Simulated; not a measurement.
## HgBr (Kuzminite): the effect of functional

The system is HgBr (Kuzminite).

```
Hg Br
1.0
    -2.29851    2.29851    5.48486
     2.29851   -2.29851    5.48486
     2.29851    2.29851   -5.48486
Hg Br
2 2
Direct
  0.88400 0.88400 0.00000
  0.11600 0.11600 0.00000
  0.65300 0.65300 0.00000
  0.34700 0.34700 0.00000
```

The cell isn't the ideal one: volume scaled by 0.96.

Alike in all runs:

| Property | Result |
| --- | --- |
| Program | unnamed code |
| Task | single point |
| Potentials or basis | built-in PAW |
| k mesh | 8 × 8 × 8 |
| Occupations | fermi-dirac, width 0.05 eV |
| Spin | no spin polarisation |

| functional | cutoff | gap on the mesh (eV) | pressure (GPa) | largest force (eV/Å) |
| --- | --- | --- | --- | --- |
| LDA | 420 eV (not typed: the program's choice for these potentials) | 1.96 | -0.6 | 0.10 |
| PBEsol | 420 eV (not typed: the program's choice for these potentials) | ? | ? | ? |
| r2SCAN | 500 eV (not typed: the program's choice for these potentials) | 2.42 | 3.0 | 0.18 |

Task: What does the run with functional PBEsol give?

Result: gap on the mesh 2.03 eV; pressure 1.4 GPa; largest force 0.13 eV/Å.


A k mesh can miss the band edges.

Runs at the PBE level aren't shown here.

Wall times with 4 atoms in the input: LDA single point, 6.2 s; PBEsol single point, 6.3 s; r2SCAN single point, 21 s. They ran on 2 threads of Arm Neoverse V1. This isn't a like-for-like benchmark. The hosts were shared, so the times are rough. The program was a development build.
